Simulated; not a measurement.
**TiZn3: response to strain**

Aim: deform TiZn3 (equal xx and yy strain of +2 %) and compute stress, forces and field gradients with LAPW, PAW and all-electron datasets made for the crystal.

Computed with an electronic-structure code (DFT LDA, scalar-relativistic, unless a step's input says otherwise).

**1. Starting point**

The structure is cubic, space group Pm-3m (No. 221). Conventional cell: a = 3.932 Å, b = 3.932 Å, c = 3.932 Å, α = 90.00°, β = 90.00°, γ = 90.00°. Ti (site symmetry m-3m) is surrounded by 12 Zn at 2.78 Å. Zn (site symmetry 4/mmm) is surrounded by 4 Ti at 2.78 Å and 8 Zn at 2.78 Å.

Structure file:

```
CELL_PARAMETERS angstrom
3.93220 0.00000 0.00000
0.00000 3.93220 0.00000
0.00000 0.00000 3.93220
ATOMIC_POSITIONS crystal
Ti 0.00000 0.00000 0.00000
Zn 0.00000 0.50000 0.50000
Zn 0.50000 0.00000 0.50000
Zn 0.50000 0.50000 0.00000
```

Atoms are numbered in the order of the input: Ti1, Zn2, Zn3, Zn4.

**2. After the deformation**

Space group Pm-3m before, P4/mmm after.

**3. Full-potential LAPW**

Input file input.yaml:

```yaml
crystal:
  lattice:
    - [4.010844, 0.0, 0.0]
    - [0.0, 4.010844, 0.0]
    - [0.0, 0.0, 3.9322]
  atoms:
    - { symbol: Ti, position: [0.0, 0.0, 0.0] }
    - { symbol: Zn, position: [0.0, 0.5, 0.5] }
    - { symbol: Zn, position: [0.5, 0.0, 0.5] }
    - { symbol: Zn, position: [0.5, 0.5, 0.0] }
kpoints:
  mp_grid: { grid: [9, 9, 9] }
  band_path:
    path:
      - [0.0, 0.0, 0.0]
      - [0.0, 0.5, 0.0]
      - [0.5, 0.5, 0.0]
      - [0.0, 0.0, 0.0]
      - [0.0, 0.0, 0.5]
      - [0.0, 0.5, 0.5]
      - [0.5, 0.5, 0.5]
      - [0.0, 0.0, 0.5]
      - [0.0, 0.5, 0.0]
    npoints: 5
scf:
  occupations: { method: fermi_dirac, width: 0.05 }
hamiltonian:
  xc: lda
  pseudopotentials: { kind: all_electron, lapw: { basis_error: 0.001 } }
output:
  forces: true
  stress: true
  eigenvalues: true
```

The run is started by

```console
$ dft run input.yaml --threads 1 --pin off --max-ram 4096MiB --backend cpu --events-out ev --progress --plain --runs-dir out
```

What it wrote (excerpt; [...] marks lines left out):

```text
LAPW: plane waves up to 7.841 Å⁻¹, error target 1.0e-3 eV per atom; small_component_spin mean_spin; Ti in spheres of 1.405 Å, 12 of its electrons in bands, Dirac shells []; Zn in spheres of 1.403 Å, 20 of its electrons in bands, Dirac shells []
[...]
Pseudopotentials: kind: all_electron
Pseudopotential: Ti, LAPW, valence charge 12, Koelling and Harmon's equation, gaussian nucleus
Pseudopotential: Zn, LAPW, valence charge 20, Koelling and Harmon's equation, gaussian nucleus
Functional definition: SPW92
[...]
Crystal: 4 atoms, lattice volume = 63.257 Å³
Basis set: ecut = 234.22321964466022 eV, 497 PW (Γ), exchange–correlation at level 2
Bands: 44, of which v1, the nominal top of the filled ones, is band 36 counted from 1 (35 counted from 0)
Symmetry: 16 space group operations
Space group: P4/mmm (ITA 123), of the structure as read, at distance tolerance 4.0e-5 Å
k-points: 75 of 729
[...]
SCF iter   1: F=—  HF=-169586.733758 eV  |F-HF|=—  |Δ(HF+E_count)|=         —  Δρ=2.75e-2  dr2=1.31e0  ethr=1.82e-3  ⟨swp⟩=2.0  Hψ=21224  notcnv=0
[...]
the basis was enlarged: its passes take 95.5 KiB over the memory plan, 1 of 1 planned eigensolver slots
[...]
SCF iter  11: F=-169585.716729 eV  HF=-169585.716729 eV  |F-HF|=7.44e-8  |Δ(HF+E_count)|=   5.53e-8  Δρ=7.76e-6  dr2=7.14e-8  ethr=1.18e-9  ⟨swp⟩=2.0  Hψ=9635  notcnv=0
[...]
NSCF: frozen V_eff on 41 k-points
SCF converged after 11 iterations
Free energy (F): -169585.716729 eV
[...]
E sigma→0 (E₀):  -169585.702315 eV
Entropy (-TS):   -0.028827 eV (-7.207 meV/atom)
Fermi energy:    12.897240 eV
[...]
--- Forces (eV/Å), atoms counted from 1 ---
  atom   1  Ti    -0.00000000     0.00000000     0.00000000
  atom   2  Zn     0.00000000     0.00000000     0.00000000
  atom   3  Zn     0.00000000     0.00000000     0.00000000
  atom   4  Zn     0.00000000     0.00000000     0.00000000
[...]
--- Stress (GPa, compression-positive) ---
      -12.782345       0.000000       0.000000
        0.000000     -12.782345       0.000000
        0.000000       0.000000     -12.453374
  P = ⅓ Tr σ = -12.6727 GPa (-126.727 kbar)
--- Band table (eV; the first three rows and the last of 75) ---
[...]
```

It took 62 s on 1 thread of Arm Neoverse V2, shared host; peak memory 0.63 GiB.

Result: pressure -12.67 GPa; no gap.

**4. Frozen-core PAW**

Input file input.yaml:

```yaml
crystal:
  lattice:
    - [4.010844, 0.0, 0.0]
    - [0.0, 4.010844, 0.0]
    - [0.0, 0.0, 3.9322]
  atoms:
    - { symbol: Ti, position: [0.0, 0.0, 0.0] }
    - { symbol: Zn, position: [0.0, 0.5, 0.5] }
    - { symbol: Zn, position: [0.5, 0.0, 0.5] }
    - { symbol: Zn, position: [0.5, 0.5, 0.0] }
kpoints:
  mp_grid: { grid: [9, 9, 9] }
scf:
  occupations: { method: fermi_dirac, width: 0.05 }
hamiltonian:
  xc: lda
  pseudopotentials: { kind: paw }
output:
  forces: true
  stress: true
  eigenvalues: true
  efg: { contact_densities: true }
```

The run is started by

```console
$ dft run input.yaml --threads 1 --pin off --max-ram 4096MiB --backend cpu --events-out ev --progress --plain --runs-dir out
```

What it wrote (excerpt; [...] marks lines left out):

```text
[...]
Pseudopotentials: kind: paw
Pseudopotential: Ti, paw, valence charge 12, recommended cutoff 420 eV (normal)
Pseudopotential: Zn, paw, valence charge 12, recommended cutoff 420 eV (normal)
[... 1 set-up line as earlier in the session ...]
[...]
Crystal: 4 atoms, lattice volume = 63.257 Å³
Basis set: ecut = 420 eV, 1229 PW (Γ)
Bands: 29, of which v1, the nominal top of the filled ones, is band 24 counted from 1 (23 counted from 0)
[... 2 set-up lines as earlier in the session ...]
k-points: 75 of 729
[...]
SCF iter   1: F=—  HF=-12189.660572 eV  |F-HF|=—  |Δ(HF+E_count)|=         —  Δρ=1.32e-2  dr2=1.63e-1  ethr=1.77e-3  ⟨swp⟩=5.9  Hψ=9705  notcnv=0
[...]
SCF iter   8: F=-12189.635853 eV  HF=-12189.635853 eV  |F-HF|=5.50e-8  |Δ(HF+E_count)|=   4.19e-7  Δρ=1.25e-5  dr2=8.03e-8  ethr=2.08e-10  ⟨swp⟩=3.2  Hψ=9363  notcnv=0
[...]
--- Stress (GPa, compression-positive) ---
      -12.770454       0.000000       0.000000
        0.000000     -12.770454       0.000000
        0.000000       0.000000     -12.442155
  P = ⅓ Tr σ = -12.6610 GPa (-126.610 kbar)
--- PAW observables at the nuclei: V_zz in 10²¹ V/m², potentials from the cell's mean, atoms counted from 1 ---
  atom   1  Ti V_zz =    -0.309188   η = 0.0000   by run symmetry: allowed
            electrostatic potential = -2529.990276 V   contact ρ = 56415.091552 e/Å³
  atom   2  Zn V_zz =    +3.759296   η = 0.1887   by run symmetry: allowed
            electrostatic potential = -3946.379248 V   contact ρ = 165759.574806 e/Å³
  atom   3  Zn V_zz =    +3.759296   η = 0.1887   by run symmetry: allowed
            electrostatic potential = -3946.379248 V   contact ρ = 165759.574806 e/Å³
  atom   4  Zn V_zz =    +4.232954   η = 0.0000   by run symmetry: allowed
            electrostatic potential = -3946.367079 V   contact ρ = 165759.279296 e/Å³
--- Band table (eV; the first three rows and the last of 75) ---
[... band rows left out ...]
[...]
```

It took 9.5 s on 1 thread of Arm Neoverse V2, shared host; peak memory 0.44 GiB.

This run gives: pressure -12.66 GPa; no gap; Vzz Ti1 -0.31 (η = 0.00), Zn2 3.76 (η = 0.19), Zn4 4.23 (η = 0.00) (10²¹ V/m²).

**5. All-electron PAW on datasets made for the crystal**

Changes to input.yaml since step 4:

```diff
@@ -16,3 +16,3 @@
   xc: lda
-  pseudopotentials: { kind: paw }
+  pseudopotentials: { kind: all_electron, datasets: crystal }
 output:
```

The run is started by

```console
$ dft run input.yaml --threads 1 --pin off --max-ram 4096MiB --backend cpu --events-out ev --progress --plain --runs-dir out
```

What it wrote (excerpt; [...] marks lines left out):

```text
[...]
band count auto-derived: 25 (N_el = 40.0; filled up to band 20; 24 by the electrons, moments and atoms)
[...]
[... 1 set-up line as earlier in the session ...]
Pseudopotential: Ti, paw, valence charge 12, recommended cutoff 240 eV (normal), Koelling and Harmon's equation, gaussian nucleus
Pseudopotential: Zn, paw, valence charge 12, recommended cutoff 240 eV (normal), Koelling and Harmon's equation, gaussian nucleus
[... 1 set-up line as earlier in the session ...]
[...]
Crystal: 4 atoms, lattice volume = 63.257 Å³
Basis set: ecut = 240 eV, 513 PW (Γ)
Bands: 25, of which v1, the nominal top of the filled ones, is band 20 counted from 1 (19 counted from 0)
[... 2 set-up lines as earlier in the session ...]
k-points: 75 of 729
[...]
        0.000000     -12.782051       0.000000
        0.000000       0.000000     -12.452608
  P = ⅓ Tr σ = -12.6722 GPa (-126.722 kbar)
  It holds what live shells' own plane waves past their cutoff add
--- PAW observables at the nuclei: V_zz in 10²¹ V/m², potentials from the cell's mean, atoms counted from 1 ---
  atom   1  Ti V_zz =    -0.311571   η = 0.0000   by run symmetry: allowed
            electrostatic potential = -2526.982348 V   contact ρ = 56461.626228 e/Å³
  atom   2  Zn V_zz =    +3.743216   η = 0.1942   by run symmetry: allowed
            electrostatic potential = -3943.053820 V   contact ρ = 165828.152575 e/Å³
  atom   3  Zn V_zz =    +3.743216   η = 0.1942   by run symmetry: allowed
            electrostatic potential = -3943.053821 V   contact ρ = 165828.152579 e/Å³
  atom   4  Zn V_zz =    +4.229929   η = 0.0000   by run symmetry: allowed
            electrostatic potential = -3943.038303 V   contact ρ = 165827.856227 e/Å³
--- Band table (eV; the first three rows and the last of 75) ---
[... band rows left out ...]
[...]
```

Wall time 20 s (1 thread of Arm Neoverse V2, shared host); peak memory 0.67 GiB.

In short: pressure -12.67 GPa; no gap; Vzz Ti1 -0.31 (η = 0.00), Zn2 3.74 (η = 0.19), Zn4 4.23 (η = 0.00) (10²¹ V/m²).

**6. Stress and forces compared**

Stress (GPa, compression positive):

```tsv
method	xx	yy	zz	yz	xz	xy
LAPW	-12.78	-12.78	-12.45	0.00	0.00	0.00
PAW	-12.77	-12.77	-12.44	0.00	0.00	0.00
crystal datasets	-12.78	-12.78	-12.45	0.00	0.00	0.00
```

```
          method  pressure (GPa)  Vzz Ti1 (10²¹ V/m²)  Vzz Zn2 (10²¹ V/m²)  Vzz Zn4 (10²¹ V/m²)  SCF cycles, all passes
            LAPW          -12.67                    –                    –                    –                      11
             PAW          -12.66                -0.31                 3.76                 4.23                       8
crystal datasets          -12.67                -0.31                 3.74                 4.23                      12
```

**7. What came out**

| quantity | value |
| --- | --- |
| pressure | LAPW -12.67, PAW -12.66, crystal datasets -12.67 GPa |
| largest shear or deviatoric stress (LAPW) | 0.22 GPa |

The largest part of the stress beyond the pressure is 0.22 GPa in size, in the zz component; the atoms are carried along and not relaxed. No run of the undeformed cell stands beside it, so the pressure holds what the given cell had before the change. PAW: stress within 0.01 GPa of LAPW. Crystal datasets: stress within 0.01 GPa of LAPW.
